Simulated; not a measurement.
# SnGe5: a trial structure relaxed, part 3 of 3

The task: take a trial cell of SnGe5 to zero force and stress.

DFT PBE, scalar-relativistic, plane waves, PAW. The steps go on from the part before.

### Step 4. Final relaxation

The end of the coarse run is made exact in the group found at a tolerance of 0.06 Å and reduced to its primitive cell.

The input, input.yaml:

```yaml
crystal:
  lattice:
    - [3.3813814164, 0.0, 0.0]
    - [0.0, 3.3813814164, 0.0]
    - [0.0, 0.0, 10.8486757377]
  atoms:
    - { symbol: Sn, position: [0.0, 0.0, 0.0] }
    - { symbol: Ge, position: [0.5, 0.5, 0.1926458247] }
    - { symbol: Ge, position: [0.0, 0.0, 0.3378410841] }
    - { symbol: Ge, position: [0.5, 0.5, 0.5] }
    - { symbol: Ge, position: [0.0, 0.0, 0.6621589159] }
    - { symbol: Ge, position: [0.5, 0.5, 0.8073541753] }
basis:
  ecutwfc: 420
kpoints:
  mp_grid: { grid: [12, 12, 4] }
hamiltonian:
  xc: pbe
scf:
  occupations: { method: gaussian, width: 0.1 }
output:
  forces: true
  stress: true
  eigenvalues: true
relax:
  adjacent_minimum: "off"
  f_tol: 0.01
  max_steps: 80
  cell: { stress_tol: 0.05 }
```

The run is started by

```console
dft run input.yaml --threads 1 --pin off --max-ram 2560MiB --backend cpu --events-out ev --progress --plain --runs-dir out
```

Output:

```text
Warning: RAYON_NUM_THREADS=1 ignored (pool sized by the plan → 1); use --threads N
Engine: dft, x86_64-unknown-linux-gnu
Pseudopotentials: kind: paw
Pseudopotential: Sn, paw, valence charge 14, recommended cutoff 420 eV (normal), Sn.paw
Pseudopotential: Ge, paw, valence charge 14, recommended cutoff 420 eV (normal), Ge.paw
Functional definition: PBE
  parameter kappa = 0.804
  parameter beta = 0.06672455060314922
  exchange = pbe_x(kappa = kappa, mu = beta*pi^2/3)
  correlation = pbe_c(beta = beta)
Crystal: 6 atoms, lattice volume = 124.041 Å³
Basis set: ecut = 420 eV, 2413 PW (Γ), exchange–correlation on 48×48×150 points (8 copies of the dense FFT grid, shifted against one another)
Bands: 51, of which v1, the nominal top of the filled ones, is band 42 counted from 1 (41 counted from 0)
Symmetry: 16 space group operations
Space group: P4/mmm (ITA 123), of the structure as read, at distance tolerance 5.0e-5 Å
k-points: 84 of 576
Non-local potential: Sn, projectors of the file, l = 0: 2, l = 1: 2, l = 2: 2, l = 3: 2
Non-local potential: Ge, projectors of the file, l = 0: 2, l = 1: 2, l = 2: 3, l = 3: 1
PAW form: soft (Blöchl's): semilocal exchange-correlation on the pseudo side does not see the compensation charge
PAW one-centre angular grid: Sn, 590 points (default); XC on 64 Gauss nodes
PAW one-centre angular grid: Ge, 590 points (default); XC on 64 Gauss nodes
Initial density: superposition of atomic densities (neutral atoms: chi_scale 0, normalization atom), corrected by the library's trained network
Initial wavefunctions: pseudopotential atomic-orbital guess
Functional: x = pbe(κ = 0.804, μ = 0.2195149727645171), c = pbe(β = 0.06672455060314922)
SCF iter   1: F=—  HF=-27497.384028 eV  |F-HF|=—  |Δ(HF+E_count)|=         —  Δρ=1.25e-3  dr2=2.87e-3  ethr=1.77e-3  ⟨swp⟩=6.4  Hψ=15367  notcnv=0  defer=2
preconditioner: auto → Kerker (q_TF=auto, 2.557 Å⁻¹)  [metal: Δε(μ)=0.004 eV  Ē_g=21.607 eV  σ=0.100 eV  W_gap=0.02  n_scr=36 (ndim 8)  ℏωp=30.6 eV  f_vac=0.000  D(μ)=3.29/eV (n_scr^D=26)]
SCF iter   2: F=—  HF=-27497.381821 eV  |F-HF|=—  |Δ(HF+E_count)|=   2.21e-3  Δρ=6.48e-4  dr2=1.17e-3  ethr=3.41e-6  ⟨swp⟩=2.1  Hψ=7894  notcnv=0  defer=3
SCF iter   3: F=—  HF=-27497.381866 eV  |F-HF|=—  |Δ(HF+E_count)|=   4.42e-5  Δρ=3.41e-4  dr2=2.01e-4  ethr=1.40e-6  ⟨swp⟩=2.0  Hψ=7515  notcnv=0  defer=3
SCF iter   4: F=—  HF=-27497.381824 eV  |F-HF|=—  |Δ(HF+E_count)|=   4.15e-5  Δρ=1.25e-4  dr2=1.74e-5  ethr=2.39e-7  ⟨swp⟩=3.0  Hψ=7707  notcnv=0  defer=3
SCF iter   5: F=—  HF=-27497.381874 eV  |F-HF|=—  |Δ(HF+E_count)|=   4.95e-5  Δρ=4.76e-5  dr2=3.89e-6  ethr=2.07e-8  ⟨swp⟩=2.0  Hψ=7545  notcnv=0  defer=3
SCF iter   6: F=—  HF=-27497.381873 eV  |F-HF|=—  |Δ(HF+E_count)|=   2.09e-7  Δρ=1.78e-5  dr2=4.03e-7  ethr=4.63e-9  ⟨swp⟩=2.0  Hψ=7602  notcnv=0  defer=3
SCF iter   7: F=-27497.381873 eV  HF=-27497.381873 eV  |F-HF|=1.19e-7  |Δ(HF+E_count)|=   1.97e-7  Δρ=8.61e-6  dr2=6.36e-8  ethr=1.19e-10  ⟨swp⟩=7.6  Hψ=15909  notcnv=0
SCF 1 converged in 7 iterations: F = -27497.381873 eV  dr2 = 6.36e-8
relax step   1: F+E_penalty+E_count = -27497.38187306 eV  Δ(F+E_penalty+E_count) = +0.000e0 eV  max|allowed force component| = 5.633e-2 eV/Å  Δτ_max = 0.0000 Å  P = -0.311 GPa  Ω = 124.041 Å³  (7 SCF iters, dr2 threshold 1.00e-7 eV, accepted)
Crystal: 6 atoms, lattice volume = 123.200 Å³
Basis set: ecut = 420 eV, 2397 PW (Γ), exchange–correlation on 48×48×150 points (8 copies of the dense FFT grid, shifted against one another)
Initial density: handed on by an earlier stage of this run
Initial wavefunctions: those handed on with the density
iter 1 solved again at ethr=8.98e-6 eV; its pass at ethr=3.10e-3 eV (dr2=7.55e-3 eV) is discarded
SCF iter   1: F=—  HF=-27497.385848 eV  |F-HF|=—  |Δ(HF+E_count)|=         —  Δρ=9.85e-4  dr2=7.52e-3  ethr=8.98e-6  ⟨swp⟩=2.1  Hψ=16656  notcnv=0
preconditioner: auto → Kerker (q_TF=auto, 2.560 Å⁻¹)  [metal: Δε(μ)=0.014 eV  Ē_g=21.637 eV  σ=0.100 eV  W_gap=0.08  n_scr=36 (ndim 8)  ℏωp=30.7 eV  f_vac=0.000  D(μ)=3.20/eV (n_scr^D=18)]
SCF iter   2: F=—  HF=-27497.385592 eV  |F-HF|=—  |Δ(HF+E_count)|=   2.56e-4  Δρ=6.09e-4  dr2=3.45e-3  ethr=8.95e-6  ⟨swp⟩=1.0  Hψ=4284  notcnv=0
SCF iter   3: F=—  HF=-27497.385347 eV  |F-HF|=—  |Δ(HF+E_count)|=   2.45e-4  Δρ=1.17e-4  dr2=4.26e-5  ethr=4.11e-6  ⟨swp⟩=1.4  Hψ=4364  notcnv=0
SCF iter   4: F=—  HF=-27497.385398 eV  |F-HF|=—  |Δ(HF+E_count)|=   5.05e-5  Δρ=5.85e-5  dr2=6.35e-6  ethr=5.07e-8  ⟨swp⟩=2.2  Hψ=7411  notcnv=0
SCF iter   5: F=-27497.385397 eV  HF=-27497.385397 eV  |F-HF|=2.44e-7  |Δ(HF+E_count)|=   5.56e-7  Δρ=1.56e-5  dr2=5.17e-7  ethr=6.64e-10  ⟨swp⟩=4.1  Hψ=18228  notcnv=0
SCF 2 converged in 5 iterations: F = -27497.385397 eV  dr2 = 5.17e-7
relax step   2: F+E_penalty+E_count = -27497.38539701 eV  Δ(F+E_penalty+E_count) = -3.524e-3 eV  max|allowed force component| = 1.749e-2 eV/Å  Δτ_max = 0.0277 Å  P = +0.121 GPa  Ω = 123.200 Å³  energy of the carried Pulay correction = +1.802e-4 eV  (5 SCF iters, dr2 threshold 5.57e-7 eV, accepted)
Crystal: 6 atoms, lattice volume = 123.429 Å³
Basis set: ecut = 420 eV, 2399 PW (Γ), exchange–correlation on 48×48×150 points (8 copies of the dense FFT grid, shifted against one another)
iter 1 solved again at ethr=4.40e-7 eV; its pass at ethr=3.10e-3 eV (dr2=3.70e-4 eV) is discarded
SCF iter   1: F=—  HF=-27497.386252 eV  |F-HF|=—  |Δ(HF+E_count)|=         —  Δρ=2.55e-4  dr2=3.72e-4  ethr=4.40e-7  ⟨swp⟩=2.1  Hψ=18382  notcnv=0
preconditioner: auto → Kerker (q_TF=auto, 2.559 Å⁻¹)  [metal: Δε(μ)=0.008 eV  Ē_g=21.627 eV  σ=0.100 eV  W_gap=0.05  n_scr=36 (ndim 8)  ℏωp=30.6 eV  f_vac=0.000  D(μ)=3.15/eV (n_scr^D=18)]
SCF iter   2: F=—  HF=-27497.386233 eV  |F-HF|=—  |Δ(HF+E_count)|=   1.87e-5  Δρ=1.65e-4  dr2=1.71e-4  ethr=4.40e-7  ⟨swp⟩=1.0  Hψ=4284  notcnv=0
SCF iter   3: F=—  HF=-27497.386216 eV  |F-HF|=—  |Δ(HF+E_count)|=   1.77e-5  Δρ=3.21e-5  dr2=2.55e-6  ethr=2.04e-7  ⟨swp⟩=1.9  Hψ=4549  notcnv=0
SCF iter   4: F=—  HF=-27497.386282 eV  |F-HF|=—  |Δ(HF+E_count)|=   6.61e-5  Δρ=1.59e-5  dr2=4.85e-7  ethr=3.04e-9  ⟨swp⟩=2.0  Hψ=7794  notcnv=0
SCF iter   5: F=-27497.386282 eV  HF=-27497.386282 eV  |F-HF|=6.72e-9  |Δ(HF+E_count)|=   2.78e-8  Δρ=5.31e-6  dr2=4.25e-8  ethr=1.49e-10  ⟨swp⟩=5.4  Hψ=14556  notcnv=0
SCF 3 converged in 5 iterations: F = -27497.386282 eV  dr2 = 4.25e-8
relax step   3: F+E_penalty+E_count = -27497.38628176 eV  Δ(F+E_penalty+E_count) = -8.847e-4 eV  max|allowed force component| = 2.007e-2 eV/Å  Δτ_max = 0.0058 Å  P = +0.004 GPa  Ω = 123.429 Å³  energy of the carried Pulay correction = +1.309e-4 eV  (5 SCF iters, dr2 threshold 1.25e-7 eV, accepted)
Crystal: 6 atoms, lattice volume = 123.458 Å³
Basis set: ecut = 420 eV, 2407 PW (Γ), exchange–correlation on 48×48×150 points (8 copies of the dense FFT grid, shifted against one another)
iter 1 solved again at ethr=1.48e-6 eV; its pass at ethr=3.10e-3 eV (dr2=1.24e-3 eV) is discarded
SCF iter   1: F=—  HF=-27497.386958 eV  |F-HF|=—  |Δ(HF+E_count)|=         —  Δρ=5.14e-4  dr2=1.23e-3  ethr=1.48e-6  ⟨swp⟩=1.9  Hψ=18948  notcnv=0
preconditioner: auto → Kerker (q_TF=auto, 2.559 Å⁻¹)  [metal: Δε(μ)=0.011 eV  Ē_g=21.629 eV  σ=0.100 eV  W_gap=0.06  n_scr=36 (ndim 8)  ℏωp=30.6 eV  f_vac=0.000  D(μ)=3.40/eV (n_scr^D=26)]
SCF iter   2: F=—  HF=-27497.386865 eV  |F-HF|=—  |Δ(HF+E_count)|=   9.29e-5  Δρ=3.31e-4  dr2=5.41e-4  ethr=1.46e-6  ⟨swp⟩=1.0  Hψ=4285  notcnv=0
SCF iter   3: F=—  HF=-27497.386792 eV  |F-HF|=—  |Δ(HF+E_count)|=   7.32e-5  Δρ=6.80e-5  dr2=8.91e-6  ethr=6.44e-7  ⟨swp⟩=2.0  Hψ=4839  notcnv=0
SCF iter   4: F=—  HF=-27497.386874 eV  |F-HF|=—  |Δ(HF+E_count)|=   8.18e-5  Δρ=3.14e-5  dr2=1.75e-6  ethr=1.06e-8  ⟨swp⟩=2.0  Hψ=7815  notcnv=0
SCF iter   5: F=—  HF=-27497.386874 eV  |F-HF|=—  |Δ(HF+E_count)|=   8.87e-8  Δρ=1.11e-5  dr2=1.98e-7  ethr=2.09e-9  ⟨swp⟩=2.0  Hψ=7321  notcnv=0
SCF iter   6: F=-27497.386874 eV  HF=-27497.386874 eV  |F-HF|=7.03e-9  |Δ(HF+E_count)|=   2.55e-8  Δρ=3.95e-6  dr2=2.47e-8  ethr=5.20e-11  ⟨swp⟩=5.1  Hψ=13413  notcnv=0
SCF 4 converged in 6 iterations: F = -27497.386874 eV  dr2 = 2.47e-8
relax step   4: F+E_penalty+E_count = -27497.38687393 eV  Δ(F+E_penalty+E_count) = -5.922e-4 eV  max|allowed force component| = 9.960e-3 eV/Å  Δτ_max = 0.0077 Å  P = -0.007 GPa  Ω = 123.458 Å³  energy of the carried Pulay correction = +1.248e-4 eV  (6 SCF iters, dr2 threshold 4.37e-8 eV, accepted)
Basis set: ecut = 420 eV, 2407 PW (Γ), exchange–correlation on 48×48×144 points (8 copies of the dense FFT grid, shifted against one another)
Initial wavefunctions: pseudopotential atomic-orbital guess (no wavefunctions were taken with the density)
iter 1 solved again at ethr=1.13e-7 eV; its pass at ethr=3.10e-3 eV (dr2=9.51e-5 eV) is discarded
SCF iter   1: F=—  HF=-27497.386071 eV  |F-HF|=—  |Δ(HF+E_count)|=         —  Δρ=3.04e-4  dr2=2.39e-6  ethr=1.13e-7  ⟨swp⟩=2.8  Hψ=24375  notcnv=0
preconditioner: auto → Kerker (q_TF=auto, 2.559 Å⁻¹)  [metal: Δε(μ)=0.010 eV  Ē_g=21.628 eV  σ=0.100 eV  W_gap=0.05  n_scr=36 (ndim 8)  ℏωp=30.6 eV  f_vac=0.000  D(μ)=3.40/eV (n_scr^D=26)]
SCF iter   2: F=—  HF=-27497.386624 eV  |F-HF|=—  |Δ(HF+E_count)|=   5.53e-4  Δρ=1.54e-4  dr2=6.26e-7  ethr=2.85e-9  ⟨swp⟩=1.7  Hψ=4454  notcnv=0
SCF iter   3: F=—  HF=-27497.386765 eV  |F-HF|=—  |Δ(HF+E_count)|=   1.41e-4  Δρ=1.58e-6  dr2=3.56e-9  ethr=7.45e-10  ⟨swp⟩=1.0  Hψ=4284  notcnv=0
SCF iter   4: F=—  HF=-27497.386765 eV  |F-HF|=—  |Δ(HF+E_count)|=   1.94e-9  Δρ=8.37e-7  dr2=1.38e-9  ethr=4.24e-12  ⟨swp⟩=2.0  Hψ=7751  notcnv=0
SCF iter   5: F=—  HF=-27497.386765 eV  |F-HF|=—  |Δ(HF+E_count)|=  2.47e-10  Δρ=4.13e-7  dr2=2.66e-10  ethr=1.64e-12  ⟨swp⟩=2.0  Hψ=7802  notcnv=0
SCF iter   6: F=-27497.386765 eV  HF=-27497.386765 eV  |F-HF|=1.82e-11  |Δ(HF+E_count)|=  9.09e-11  Δρ=1.65e-7  dr2=5.47e-11  ethr=1.00e-12  ⟨swp⟩=4.4  Hψ=13051  notcnv=0
SCF 5 converged in 6 iterations: F = -27497.386765 eV  dr2 = 5.47e-11
relax step   5: F+E_penalty+E_count = -27497.38676492 eV  Δ(F+E_penalty+E_count) = +1.090e-4 eV  max|allowed force component| = 9.961e-3 eV/Å  Δτ_max = 0.0000 Å  P = -0.007 GPa  Ω = 123.458 Å³  stress off target by 1.26e-2 GPa  SCF on the basis re-selected at this cell (its energy is not comparable with the rows above)  (6 SCF iters)
basis re-selected at this cell: Δ(F+E_penalty+E_count) = +1.090e-4 eV, ΔP = +0.000 GPa vs the last step (what re-selecting the basis moved, of the pressure what is left beyond the Pulay correction that the steps carried, after the strain that the cell walked since its last selection, with what the two solves' SCF thresholds leave and, on support functions, any second-order correction that the steps lacked; it is no measure of the basis error at this ecutwfc). The dense FFT grid was sized anew with the basis: this SCF ran on 24×24×72 points, the steps before it on 24×24×75, so part of this shift can come from that change (see relax.cell in the input reference). This SCF's stress stands 1.26e-2 GPa from its target on what of the cell is left free (relax.cell.stress_tol is 5.00e-2 GPa) and its largest allowed force component is 9.96e-3 eV/Å (relax.f_tol is 1.00e-2 eV/Å): within both
SCF converged after 6 iterations
Free energy (F): -27497.386765 eV
Harris-Foulkes:  -27497.386765 eV  (|F-HF|=1.82e-11)
Internal energy: -27497.369748 eV  (E = F + TS)
E sigma→0 (E₀):  -27497.378256 eV
Entropy (-TS):   -0.017017 eV (-2.836 meV/atom)
Fermi energy:    10.821272 eV
--- Per-component energies (eV) ---
  E_band       = -665.836191
  E_kinetic    = 735.509306
  E_local      = -11888.360085  (includes V_loc(G=0)·N_el)
  E_nonlocal   = 2042.517988
  E_hartree    = 5373.057084
  E_xc         = -760.240845
  E_vxc        = -418.031816  (∫ρ·V_xc dr)
  E_paw        = -14215.775226  (= ΣΔE_a)
  E_vpaw       = -1883.586880  (= ΣTr[D̂ρ^β])
  E_aug_tail   = 0.001453  (compensation charges beyond the density's cutoff)
  E_ewald      = -8784.079423
  E_smearing   = -0.017017  (= −TS)
  E_closure    = -0.000000  (closes the sum)
  Σ components = -27497.386765   (vs F -27497.386765, Δ=0.00e0)
--- Forces (eV/Å), atoms counted from 1 ---
  atom   1  Sn     0.00000000     0.00000000     0.00000000
  atom   2  Ge     0.00000000     0.00000000     0.00996083
  atom   3  Ge     0.00000000     0.00000000    -0.00773362
  atom   4  Ge     0.00000000    -0.00000000     0.00000000
  atom   5  Ge     0.00000000     0.00000000     0.00773362
  atom   6  Ge     0.00000000     0.00000000    -0.00996083
  max |Σ_I F_I| component: 1.73e-18 eV/Å
--- Stress (GPa, compression-positive) ---
       -0.012595       0.000000       0.000000
        0.000000      -0.012595       0.000000
        0.000000       0.000000       0.003927
  P = ⅓ Tr σ = -0.0071 GPa (-0.071 kbar)
--- Band table (eV; the first three rows and the last of 84) ---
  k-point 0: bands = ["-13.9597", "-13.9562", "-13.9457", "-13.9457", "-13.9425", "-13.9125", "-13.9046", "-13.8999", "-13.8905", "-13.8905", "-13.8861", "-13.8861", "-13.8822", "-13.8822", "-13.8760", "-13.8446", "-13.8397", "-13.8357", "-13.8295", "-13.8243", "-13.8243", "-13.8123", "-13.8123", "-13.8110", "-13.8042", "-10.8233", "-10.7560", "-10.7008", "-10.7008", "-10.6775", "-1.9744", "-0.9223", "0.0230", "3.2720", "3.6028", "7.8978", "9.8798", "10.4362", "10.4362", "11.3804", "11.4942", "11.4942", "12.0980", "12.6939", "12.6939", "14.4113", "15.2627", "15.5118", "15.8457", "15.8457", "16.1791"]
  k-point 1: bands = ["-13.9597", "-13.9562", "-13.9457", "-13.9457", "-13.9425", "-13.9126", "-13.9045", "-13.8999", "-13.8906", "-13.8906", "-13.8868", "-13.8861", "-13.8822", "-13.8822", "-13.8755", "-13.8446", "-13.8396", "-13.8353", "-13.8298", "-13.8244", "-13.8244", "-13.8123", "-13.8123", "-13.8111", "-13.8041", "-10.8233", "-10.7560", "-10.7008", "-10.7008", "-10.6775", "-1.9249", "-1.1409", "0.4253", "2.2652", "4.7281", "7.2852", "10.0475", "10.4835", "10.4835", "11.1862", "11.3111", "11.3111", "12.5871", "13.0491", "13.0491", "14.1746", "14.9086", "14.9086", "15.3109", "15.6550", "16.0091"]
  k-point 2: bands = ["-13.9597", "-13.9561", "-13.9457", "-13.9457", "-13.9425", "-13.9127", "-13.9045", "-13.9000", "-13.8906", "-13.8906", "-13.8874", "-13.8860", "-13.8822", "-13.8822", "-13.8750", "-13.8447", "-13.8396", "-13.8349", "-13.8302", "-13.8244", "-13.8244", "-13.8122", "-13.8122", "-13.8111", "-13.8041", "-10.8233", "-10.7560", "-10.7008", "-10.7008", "-10.6775", "-1.8568", "-1.3231", "1.1245", "1.3722", "6.0053", "6.1111", "10.1721", "10.5454", "10.5454", "11.0603", "11.1484", "11.1484", "13.4104", "13.4268", "13.6014", "13.6014", "14.1657", "14.1657", "15.3799", "15.8283", "16.7965"]
  k-point 83: bands = ["-13.9654", "-13.9654", "-13.9473", "-13.9369", "-13.9102", "-13.9102", "-13.9045", "-13.8954", "-13.8954", "-13.8864", "-13.8859", "-13.8797", "-13.8668", "-13.8432", "-13.8424", "-13.8424", "-13.8416", "-13.8387", "-13.8310", "-13.8305", "-13.8303", "-13.8237", "-13.8237", "-13.8055", "-13.8055", "-10.7714", "-10.7424", "-10.7424", "-10.6821", "-10.6209", "3.4022", "3.6512", "3.9131", "4.2415", "4.9045", "5.9123", "5.9123", "6.1422", "6.3881", "6.3881", "9.0813", "9.0813", "9.1050", "9.1050", "9.2269", "9.3302", "12.1033", "12.8299", "13.2366", "13.2657", "13.9876"]
--- Relaxed structure (4 steps of the walk, 4 accepted, 1 SCFs on fresh bases) ---
  F+E_penalty+E_count = -27497.38676492 eV   max|allowed force component| = 9.961e-3 eV/Å   (the final SCF, on the basis selected at the relaxed cell)
  cell:  # Å, volume = 123.4581 Å³
    - [3.4012565047866814, -2.6116178340702617e-34, 0.0]
    - [-1.958713375552696e-34, 3.4012565047866814, 0.0]
    - [0.0, 0.0, 10.671876445530234]
  atoms:
    - { symbol: Sn, position: [-3.1593279032232126e-35, 1.7437487634867557e-35, 3.99754660826599e-20] }
    - { symbol: Ge, position: [0.5, 0.5, 0.19627904725101167] }
    - { symbol: Ge, position: [3.5998539066303936e-34, 1.921739067893697e-35, 0.3394038551381531] }
    - { symbol: Ge, position: [0.5, 0.5, 0.5] }
    - { symbol: Ge, position: [3.5998539066303936e-34, -9.469640414150563e-35, 0.6605961448618469] }
    - { symbol: Ge, position: [0.5, 0.5, 0.8037209527489884] }
```

It took 85 s on 1 thread of Intel Xeon 6975P-C (Granite Rapids), shared host; peak memory 0.69 GiB.

Relaxation path:

| step | E - E(step 1) (eV/cell) | largest force component (eV/Å) | pressure (GPa) | volume (Å³) |
| --- | --- | --- | --- | --- |
| 1 | 0.0000 | 0.0563 | -0.31 | 124.04 |
| 2 | -0.0035 | 0.0175 | 0.12 | 123.20 |
| 3 | -0.0044 | 0.0201 | 0.00 | 123.43 |
| 4 | -0.0050 | 0.0100 | -0.01 | 123.46 |
| 5 | -0.0049 | 0.0100 | -0.01 | 123.46 |

Step 1 is the start. Step 5 repeats the geometry before it on a plane-wave basis chosen anew for that cell, so its energy need not be comparable with the rows above.

|  | before | after | change |
| --- | --- | --- | --- |
| a (Å) | 3.381 | 3.401 | +0.6 % |
| b (Å) | 3.381 | 3.401 | +0.6 % |
| c (Å) | 10.849 | 10.672 | -1.6 % |
| volume (Å³/atom) | 20.67 | 20.58 | -0.5 % |
| shortest distance (Å) | 2.863 | 2.849 | -0.5 % |
| space group (0.01 Å) | P4/mmm | P4/mmm | same |

Forces and stress were held to the start's 16 operations: a distortion of lower symmetry was not tested.

### Step 5. Changed: pseudopotentials.kind nc, pseudopotentials.accuracy standard, mixing.algorithm broyden, mixing.beta 0.1

The input, input.yaml:

```yaml
crystal:
  lattice:
    - [3.4012565048, 0.0, 0.0]
    - [0.0, 3.4012565048, 0.0]
    - [0.0, 0.0, 10.6718764455]
  atoms:
    - { symbol: Sn, position: [0.0, 0.0, 0.0] }
    - { symbol: Ge, position: [0.5, 0.5, 0.1962790473] }
    - { symbol: Ge, position: [0.0, 0.0, 0.3394038551] }
    - { symbol: Ge, position: [0.5, 0.5, 0.5] }
    - { symbol: Ge, position: [0.0, 0.0, 0.6605961449] }
    - { symbol: Ge, position: [0.5, 0.5, 0.8037209527] }
basis:
  ecutwfc: 420
kpoints:
  mp_grid: { grid: [12, 12, 4] }
hamiltonian:
  xc: pbe
  pseudopotentials: { kind: nc, accuracy: standard }
scf:
  occupations: { method: gaussian, width: 0.1 }
  mixing: { algorithm: broyden, beta: 0.1 }
output:
  forces: true
  eigenvalues: true
  stress: true
```

The run is started by

```console
dft run input.yaml --threads 1 --pin off --max-ram 2560MiB --backend cpu --events-out ev --progress --plain --runs-dir out
```

Output, shortened:

```text
Warning: basis.ecutwfc = 420 eV is below the records' recommended 1061.244064 eV, and the density's cutoff is lower with it unless basis.ecutrho_ratio is high enough to keep the records' density cutoff: compare with a run at a higher cutoff
Warning: RAYON_NUM_THREADS=1 ignored (pool sized by the plan → 1); use --threads N
[...]
Pseudopotentials: kind: nc
Pseudopotential: Sn, nc, valence charge 14, recommended cutoff 979.609905 eV (normal), Sn.nc.paw (PseudoDojo's, or run here from an input of PseudoDojo's; its table is named by hamiltonian.pseudopotentials.accuracy)
[...]
--- Forces (eV/Å), atoms counted from 1 ---
  atom   1  Sn     0.00000000    -0.00000000     0.00000000
  atom   2  Ge     0.00000000     0.00000000    -0.43422094
  atom   3  Ge     0.00000000     0.00000000     0.06704984
  atom   4  Ge     0.00000000    -0.00000000     0.00000000
  atom   5  Ge     0.00000000     0.00000000    -0.06704984
  atom   6  Ge     0.00000000     0.00000000     0.43422094
[...]
--- Stress (GPa, compression-positive) ---
       -2.851303       0.000000       0.000000
        0.000000      -2.851303       0.000000
        0.000000       0.000000      -1.464437
  P = ⅓ Tr σ = -2.3890 GPa (-23.890 kbar)
--- Band table (eV; the first three rows and the last of 84) ---
[...]
```

Run time: 19 s. Hardware: 1 thread of Intel Xeon 6975P-C (Granite Rapids), shared host; peak memory 0.56 GiB.

```
    run     ending   energy change  pressure (GPa)  gap (eV)  force (eV/Å)  cycles  time
 step 4  converged               -             0.0      0.00          0.01       -  85 s
variant  converged  not comparable            -2.4      0.00          0.43      15  19 s
```

A change of potentials puts the total energy on another scale; the pressure goes from 0.0 to -2.4 GPa and the largest force goes from 0.01 to 0.43 eV/Å. The cutoff is far under what these potentials recommend, so these values carry a basis error that can be large.

### Step 6. Outcome

The summary covers parts 1 to 3. Changes of volume or cell count from the first structure of part 1.

```
                              quantity                                                                       value
symmetry at the end (tolerance 0.05 Å)                                                space group P4/mmm (No. 123)
                     conventional cell  a = 3.401 Å, b = 3.401 Å, c = 10.672 Å, α = 90.00°, β = 90.00°, γ = 90.00°
                                volume                                                               20.58 Å³/atom
     energy over the elements, grey Sn                                                               +0.29 eV/atom
                       gap on the mesh                                                                none (metal)
```

The space group P4/mmm (No. 123) is kept, and the volume per atom shrinks by 0.8 % from the first guess. The formation energy is positive, so the separate elements lie lower. No finished test with a distortion of lower symmetry is shown, so the end may be a saddle point.
